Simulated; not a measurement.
# SiC: stress in a strained cell

Aim: deform SiC (equal xx and yy strain of +2 %) and compute stress, forces and field gradients with LAPW, PAW and all-electron datasets made for the crystal.

Program: an electronic-structure code. Level of theory: DFT PBE, scalar-relativistic. These are calculated values, not measurements.

## Step 1: The starting structure

Symmetry: P6_3mc, No. 186, hexagonal system. The conventional cell has a = 3.076 Å, b = 3.076 Å, c = 5.048 Å, α = 90.00°, β = 90.00°, γ = 120.00°. Si (site symmetry 3m) has 4 C at 1.87 to 1.94 Å as nearest neighbours. C (site symmetry 3m) is surrounded by 4 Si at 1.87 to 1.94 Å.

Coordinates:

```cif
data_structure
_symmetry_space_group_name_H-M 'P6_3mc'
_symmetry_Int_Tables_number 186
_cell_length_a 3.0760
_cell_length_b 3.0760
_cell_length_c 5.0480
_cell_angle_alpha 90.000
_cell_angle_beta 90.000
_cell_angle_gamma 120.000
_cell_volume 41.36
loop_
_atom_site_label
_atom_site_type_symbol
_atom_site_symmetry_multiplicity
_atom_site_Wyckoff_symbol
_atom_site_fract_x
_atom_site_fract_y
_atom_site_fract_z
_atom_site_occupancy
Si1 Si 2 b 0.33333 0.66667 0.00000 1
C1 C 2 b 0.33333 0.66667 0.38500 1
```

The file gives the conventional cell by its symmetry; the runs use the cell typed in the input.

Atoms are numbered in the order of the input: Si1, Si2, C3, C4.

## Step 2: After the deformation

Space group P6_3mc before, P6_3mc after.

## Step 3: All-electron LAPW

File input.yaml:

```yaml
crystal:
  lattice:
    - [3.1375181705, 0.0, 0.0]
    - [-1.5687590853, 2.7171704406, 0.0]
    - [0.0, 0.0, 5.048]
  atoms:
    - { symbol: Si, position: [0.3333333333, 0.6666666667, 0.0] }
    - { symbol: Si, position: [0.6666666667, 0.3333333333, 0.5] }
    - { symbol: C, position: [0.3333333333, 0.6666666667, 0.385] }
    - { symbol: C, position: [0.6666666667, 0.3333333333, 0.885] }
kpoints:
  mp_grid: { grid: [15, 15, 8] }
  band_path:
    path:
      - [0.0, 0.0, 0.0]
      - [0.5, 0.0, 0.0]
      - [0.3333333333, 0.3333333333, 0.0]
      - [0.0, 0.0, 0.0]
      - [0.0, 0.0, 0.5]
      - [0.5, 0.0, 0.5]
      - [0.3333333333, 0.3333333333, 0.5]
      - [0.0, 0.0, 0.5]
      - [0.5, 0.0, 0.5]
    npoints: 5
scf:
  occupations: { method: fermi_dirac, width: 0.08 }
hamiltonian:
  xc: pbe
  pseudopotentials: { kind: all_electron, lapw: { basis_error: 0.001 } }
output:
  forces: true
  stress: true
  eigenvalues: true
```

The run is started by

```sh
$ dft run input.yaml --threads 1 --pin off --max-ram 4096MiB --backend cpu --events-out ev --progress --plain --runs-dir out
```

What it wrote:

```text
LAPW: plane waves up to 9.483 Å⁻¹, error target 1.0e-3 eV per atom; small_component_spin mean_spin; C in spheres of 0.894 Å, 6 of its electrons in bands, Dirac shells []; Si in spheres of 1.008 Å, 12 of its electrons in bands, Dirac shells []
Engine: dft
Pseudopotentials: kind: all_electron
Pseudopotential: Si, LAPW, valence charge 12, Koelling and Harmon's equation, gaussian nucleus
Pseudopotential: C, LAPW, valence charge 6, Koelling and Harmon's equation, gaussian nucleus
Functional definition: PBE
  parameter kappa = 0.804
  parameter beta = 0.06672455060314922
  exchange = pbe_x(kappa = kappa, mu = beta*pi^2/3)
  correlation = pbe_c(beta = beta)
Crystal: 4 atoms, lattice volume = 43.035 Å³
Basis set: ecut = 342.64245859768283 eV, 615 PW (Γ), exchange–correlation at level 2
Bands: 22, of which v1, the nominal top of the filled ones, is band 18 counted from 1 (17 counted from 0)
Symmetry: 12 space group operations
Space group: P63mc (ITA 186), of the structure as read, at distance tolerance 3.5e-5 Å
k-points: 135 of 1800 (time reversal used)
Non-local potential: Si, projectors of the file, none
Non-local potential: C, projectors of the file, none
Initial density: superposition of atomic densities (chi_scale 0.1, normalization cell, long waves kept (reshape's long-wave potential 0.00 eV rms))
Initial wavefunctions: plane waves of lowest kinetic energy (no species holds an atomic orbital)
Functional: x = pbe(κ = 0.804, μ = 0.2195149727645171), c = pbe(β = 0.06672455060314922)
iter 1 solved again at ethr=2.60e-2 eV; its pass at ethr=1.00e-1 eV (dr2=9.37e0 eV) is discarded
SCF iter   1: F=—  HF=-17862.505966 eV  |F-HF|=—  |Δ(HF+E_count)|=         —  Δρ=1.34e-1  dr2=9.38e0  ethr=2.60e-2  ⟨swp⟩=2.0  Hψ=20893  notcnv=0
preconditioner: auto → Resta (q_TF=auto, 2.648 Å⁻¹)  ε∞=4.3  [insulator: Δε(μ)=4.352 eV  Ē_g=12.516 eV  σ=0.080 eV  W_gap=1.00  n_scr=22 (ndim 8)  ℏωp=22.6 eV  f_vac=0.000  D(μ)=0.00/eV (n_scr^D=0)  ε∞_Penn≈4.3]
iter 2 solved again at ethr=2.45e-3 eV; its pass at ethr=2.60e-2 eV (dr2=8.80e-1 eV) is discarded
SCF iter   2: F=—  HF=-17859.148278 eV  |F-HF|=—  |Δ(HF+E_count)|=    3.36e0  Δρ=4.40e-2  dr2=8.77e-1  ethr=2.45e-3  ⟨swp⟩=2.0  Hψ=15160  notcnv=0
SCF iter   3: F=—  HF=-17859.029729 eV  |F-HF|=—  |Δ(HF+E_count)|=         —  Δρ=2.26e-2  dr2=2.33e-1  ethr=2.44e-3  ⟨swp⟩=2.0  Hψ=7966  notcnv=0
the basis was enlarged: its passes take 471.3 KiB over the memory plan, 1 of 1 planned eigensolver slots
SCF iter   4: F=—  HF=-17859.008341 eV  |F-HF|=—  |Δ(HF+E_count)|=   2.14e-2  Δρ=2.78e-3  dr2=2.97e-3  ethr=6.48e-4  ⟨swp⟩=3.0  Hψ=8440  notcnv=0  defer=1
SCF iter   5: F=—  HF=-17859.009964 eV  |F-HF|=—  |Δ(HF+E_count)|=   1.62e-3  Δρ=7.24e-4  dr2=1.91e-4  ethr=8.26e-6  ⟨swp⟩=3.0  Hψ=7906  notcnv=0
SCF iter   6: F=—  HF=-17859.010227 eV  |F-HF|=—  |Δ(HF+E_count)|=   2.63e-4  Δρ=1.98e-4  dr2=1.80e-5  ethr=5.30e-7  ⟨swp⟩=3.0  Hψ=8386  notcnv=0
SCF iter   7: F=—  HF=-17859.010236 eV  |F-HF|=—  |Δ(HF+E_count)|=   8.74e-6  Δρ=3.20e-5  dr2=3.61e-7  ethr=5.01e-8  ⟨swp⟩=3.0  Hψ=8508  notcnv=0
SCF iter   8: F=-17859.010237 eV  HF=-17859.010237 eV  |F-HF|=3.60e-9  |Δ(HF+E_count)|=   7.24e-7  Δρ=6.66e-6  dr2=1.66e-8  ethr=1.00e-9  ⟨swp⟩=3.0  Hψ=8505  notcnv=0
SCF 1 converged in 8 iterations: F = -17859.010237 eV  dr2 = 1.66e-8
the search or the solves at the SCF's close seem to have found levels that the self-consistency loop had missed (the run counts 1). By its estimate they hold under 1e-12 electrons; where the run keeps them, the occupations were computed again with them
NSCF: frozen V_eff on 41 k-points
SCF converged after 8 iterations
Free energy (F): -17859.010237 eV
Harris-Foulkes:  -17859.010237 eV  (|F-HF|=3.60e-9)
Internal energy: -17859.010237 eV  (E = F + TS)
E sigma→0 (E₀):  -17859.010237 eV
Entropy (-TS):   -0.000000 eV (-0.000 meV/atom)
Fermi energy:    11.714707 eV
--- Per-component energies (eV) ---
  E_band       = -2384.614232
  E_kinetic    = 17891.215158
  E_xc         = -1433.470176
  E_electrostatic = -34316.755219  (all electrons and nuclei)
  E_smearing   = -0.000000  (= −TS)
  E_closure    = 0.000000  (closes the sum)
  E_atoms      = -17828.979414  (free atoms, spherical and without spin; not in F)
  Σ components = -17859.010237   (vs F -17859.010237, Δ=0.00e0)
  Basis errors (estimates in eV, not in F): energy 5.3e-4 per atom: plane waves 4.9e-4 (3.0e-4 summed), levels above the bands 3.1e-33, relativity 2.2e-8, radial functions 4.1e-5, core shells 3.6e-13; eigenvalues (radial functions only) 3.8e-6; not estimated: angular momenta, meshes, grids; target (lapw.basis_error) 1.0e-3; muffin-tin radii C 0.894 Å, Si 1.008 Å
--- Forces (eV/Å), atoms counted from 1 ---
  atom   1  Si     0.00000000     0.00000000     0.57055499
  atom   2  Si    -0.00000000     0.00000000     0.57055499
  atom   3  C      0.00000000    -0.00000000    -0.57056175
  atom   4  C     -0.00000000     0.00000000    -0.57056175
  max |Σ_I F_I| component: 1.35e-5 eV/Å
--- Stress (GPa, compression-positive) ---
       -6.927771      -0.000000       0.000000
       -0.000000      -6.927771      -0.000000
        0.000000      -0.000000      -0.955219
  P = ⅓ Tr σ = -4.9369 GPa (-49.369 kbar)
--- Band table (eV; the first three rows and the last of 135) ---
  k-point 0: bands = ["-253.5012", "-253.5012", "-123.0709", "-123.0708", "-79.1283", "-79.1269", "-79.1092", "-79.1092", "-79.1090", "-79.1090", "-4.8920", "-1.3742", "2.0773", "8.8741", "8.8741", "10.2340", "10.2340", "10.5893", "14.4924", "16.3334", "16.6386", "16.6386"]
  k-point 1: bands = ["-253.5012", "-253.5012", "-123.0709", "-123.0708", "-79.1282", "-79.1270", "-79.1092", "-79.1092", "-79.1090", "-79.1090", "-4.8158", "-1.6936", "2.5204", "8.9182", "8.9182", "10.1572", "10.1730", "10.1730", "14.5671", "16.6162", "16.6652", "16.6652"]
  k-point 2: bands = ["-253.5012", "-253.5012", "-123.0709", "-123.0708", "-79.1281", "-79.1271", "-79.1092", "-79.1092", "-79.1090", "-79.1090", "-4.5885", "-2.3625", "3.5561", "9.0465", "9.0465", "9.0921", "10.0039", "10.0039", "14.7898", "16.7688", "16.7688", "16.8069"]
  k-point 134: bands = ["-253.5012", "-253.5012", "-123.0707", "-123.0707", "-79.1275", "-79.1275", "-79.1098", "-79.1098", "-79.1098", "-79.1098", "-0.3037", "-0.3037", "2.6609", "2.6609", "4.8863", "4.8863", "8.8729", "8.8729", "15.3208", "15.3208", "16.5664", "16.5664"]
```

Wall time 39 s (1 thread of Intel Xeon 6975P-C (Granite Rapids), shared host); peak memory 0.58 GiB.

In short: pressure -4.94 GPa; gap 2.30 eV, indirect from Γ to M; largest force 0.571 eV/Å.

## Step 4: Frozen-core PAW

File input.yaml:

```yaml
crystal:
  lattice:
    - [3.1375181705, 0.0, 0.0]
    - [-1.5687590853, 2.7171704406, 0.0]
    - [0.0, 0.0, 5.048]
  atoms:
    - { symbol: Si, position: [0.3333333333, 0.6666666667, 0.0] }
    - { symbol: Si, position: [0.6666666667, 0.3333333333, 0.5] }
    - { symbol: C, position: [0.3333333333, 0.6666666667, 0.385] }
    - { symbol: C, position: [0.6666666667, 0.3333333333, 0.885] }
kpoints:
  mp_grid: { grid: [15, 15, 8] }
scf:
  occupations: { method: fermi_dirac, width: 0.08 }
hamiltonian:
  xc: pbe
  pseudopotentials: { kind: paw }
output:
  forces: true
  stress: true
  eigenvalues: true
  efg: { contact_densities: true }
```

The run is started by

```sh
$ dft run input.yaml --threads 1 --pin off --max-ram 4096MiB --backend cpu --events-out ev --progress --plain --runs-dir out
```

What it wrote:

```text
Engine: dft
Pseudopotentials: kind: paw
Pseudopotential: Si, paw, valence charge 4, recommended cutoff 420 eV (normal)
Pseudopotential: C, paw, valence charge 4, recommended cutoff 420 eV (normal)
Functional definition: PBE
  parameter kappa = 0.804
  parameter beta = 0.06672455060314922
  exchange = pbe_x(kappa = kappa, mu = beta*pi^2/3)
  correlation = pbe_c(beta = beta)
Crystal: 4 atoms, lattice volume = 43.035 Å³
Basis set: ecut = 420 eV, 833 PW (Γ), exchange–correlation on 48×48×72 points (8 copies of the dense FFT grid, shifted against one another)
Bands: 12, of which v1, the nominal top of the filled ones, is band 8 counted from 1 (7 counted from 0)
Symmetry: 12 space group operations
Space group: P63mc (ITA 186), of the structure as read, at distance tolerance 3.5e-5 Å
k-points: 135 of 1800 (time reversal used)
Non-local potential: Si, projectors of the file, l = 0: 2, l = 1: 2, l = 2: 2
Non-local potential: C, projectors of the file, l = 0: 2, l = 1: 2, l = 2: 1
PAW form: soft (Blöchl's): semilocal exchange-correlation on the pseudo side does not see the compensation charge
PAW one-centre angular grid: Si, 110 points (default); XC on 64 Gauss nodes
PAW one-centre angular grid: C, 110 points (default); XC on 64 Gauss nodes
Initial density: superposition of atomic densities (neutral atoms: chi_scale 0, normalization atom), corrected by the library's trained network
Initial wavefunctions: pseudopotential atomic-orbital guess
Functional: x = pbe(κ = 0.804, μ = 0.2195149727645171), c = pbe(β = 0.06672455060314922)
SCF iter   1: F=—  HF=-1774.255256 eV  |F-HF|=—  |Δ(HF+E_count)|=         —  Δρ=2.54e-3  dr2=3.07e-3  ethr=1.77e-3  ⟨swp⟩=5.1  Hψ=10604  notcnv=0
preconditioner: auto → none  [insulator: Δε(μ)=2.302 eV  Ē_g=11.622 eV  σ=0.080 eV  W_gap=1.00  n_scr=8 (ndim 8)  ℏωp=22.6 eV  f_vac=0.000  D(μ)=0.00/eV (n_scr^D=0)  ε∞_Penn≈4.8]
SCF iter   2: F=—  HF=-1774.255115 eV  |F-HF|=—  |Δ(HF+E_count)|=   1.41e-4  Δρ=9.30e-4  dr2=2.52e-4  ethr=1.92e-5  ⟨swp⟩=2.3  Hψ=3772  notcnv=0
SCF iter   3: F=—  HF=-1774.255121 eV  |F-HF|=—  |Δ(HF+E_count)|=   6.18e-6  Δρ=3.80e-4  dr2=2.64e-5  ethr=1.57e-6  ⟨swp⟩=2.0  Hψ=2447  notcnv=0
SCF iter   4: F=—  HF=-1774.255157 eV  |F-HF|=—  |Δ(HF+E_count)|=   3.58e-5  Δρ=5.80e-5  dr2=7.64e-7  ethr=1.65e-7  ⟨swp⟩=2.3  Hψ=2630  notcnv=0
iter 5 did not close the SCF: its close was put off for the readings that it lacked (scf_convergence_deferred on its scf_iter line)
SCF iter   5: F=-1774.255158 eV  HF=-1774.255158 eV  |F-HF|=1.33e-8  |Δ(HF+E_count)|=   1.17e-6  Δρ=5.39e-6  dr2=5.21e-9  ethr=4.78e-9  ⟨swp⟩=2.0  Hψ=2652  notcnv=0
SCF iter   6: F=-1774.255158 eV  HF=-1774.255158 eV  |F-HF|=1.30e-10  |Δ(HF+E_count)|=   1.49e-8  Δρ=8.59e-7  dr2=2.47e-10  ethr=3.26e-11  ⟨swp⟩=1.9  Hψ=5345  notcnv=0
SCF 1 converged in 6 iterations: F = -1774.255158 eV  dr2 = 2.47e-10
SCF converged after 6 iterations
Free energy (F): -1774.255158 eV
Harris-Foulkes:  -1774.255158 eV  (|F-HF|=1.30e-10)
Internal energy: -1774.255158 eV  (E = F + TS)
E sigma→0 (E₀):  -1774.255158 eV
Entropy (-TS):   -0.000000 eV (-0.000 meV/atom)
Fermi energy:    10.485029 eV
--- Per-component energies (eV) ---
  E_band       = 51.379555
  E_kinetic    = 267.476128
  E_local      = -215.656968  (includes V_loc(G=0)·N_el)
  E_nonlocal   = 102.653905
  E_hartree    = 65.993502
  E_xc         = -209.702149
  E_vxc        = -217.045224  (∫ρ·V_xc dr)
  E_paw        = -1223.794848  (= ΣΔE_a)
  E_vpaw       = -18.035184  (= ΣTr[D̂ρ^β])
  E_aug_tail   = 0.000025  (compensation charges beyond the density's cutoff)
  E_ewald      = -561.224753
  E_smearing   = -0.000000  (= −TS)
  E_closure    = -0.000000  (closes the sum)
  Σ components = -1774.255158   (vs F -1774.255158, Δ=0.00e0)
--- Forces (eV/Å), atoms counted from 1 ---
  atom   1  Si     0.00000000    -0.00000000     0.57063884
  atom   2  Si    -0.00000000     0.00000000     0.57063884
  atom   3  C      0.00000000    -0.00000000    -0.57064129
  atom   4  C     -0.00000000     0.00000000    -0.57064129
  max |Σ_I F_I| component: 4.90e-6 eV/Å
--- Stress (GPa, compression-positive) ---
       -6.959985      -0.000000       0.000000
       -0.000000      -6.959985       0.000000
        0.000000       0.000000      -0.991845
  P = ⅓ Tr σ = -4.9706 GPa (-49.706 kbar)
--- PAW observables at the nuclei: V_zz in 10²¹ V/m², potentials from the cell's mean, atoms counted from 1 ---
  atom   1  Si V_zz =    +1.009359   η = 0.0000   by run symmetry: allowed
            electrostatic potential = -1361.370595 V   contact ρ = 12807.291859 e/Å³
  atom   2  Si V_zz =    +1.009359   η = 0.0000   by run symmetry: allowed
            electrostatic potential = -1361.370595 V   contact ρ = 12807.291859 e/Å³
  atom   3  C  V_zz =    -0.065583   η = 0.0000   by run symmetry: allowed
            electrostatic potential = -417.924695 V   contact ρ = 866.961809 e/Å³
  atom   4  C  V_zz =    -0.065583   η = 0.0000   by run symmetry: allowed
            electrostatic potential = -417.924695 V   contact ρ = 866.961809 e/Å³
--- Band table (eV; the first three rows and the last of 135) ---
  k-point 0: bands = ["-6.1224", "-2.6044", "0.8476", "7.6442", "7.6442", "9.0027", "9.0027", "9.3588", "13.2608", "15.0948", "15.4131", "15.4131"]
  k-point 1: bands = ["-6.0462", "-2.9238", "1.2907", "7.6881", "7.6881", "8.9266", "8.9418", "8.9418", "13.3355", "15.3775", "15.4396", "15.4396"]
  k-point 2: bands = ["-5.8190", "-3.5927", "2.3264", "7.8163", "7.8163", "7.8613", "8.7730", "8.7730", "13.5584", "15.5429", "15.5429", "15.5727"]
  k-point 134: bands = ["-1.5337", "-1.5337", "1.4311", "1.4311", "3.6566", "3.6566", "7.6431", "7.6431", "14.0917", "14.0917", "15.3356", "15.3356"]
```

Wall time 3.9 s (1 thread of Intel Xeon 6975P-C (Granite Rapids), shared host); peak memory 0.44 GiB.

In short: pressure -4.97 GPa; gap on the k mesh 2.33 eV; largest force 0.571 eV/Å; Vzz Si1 1.01 (η = 0.00), C3 -0.07 (η = 0.00) (10²¹ V/m²).

(Continued in part 2 of 2.)
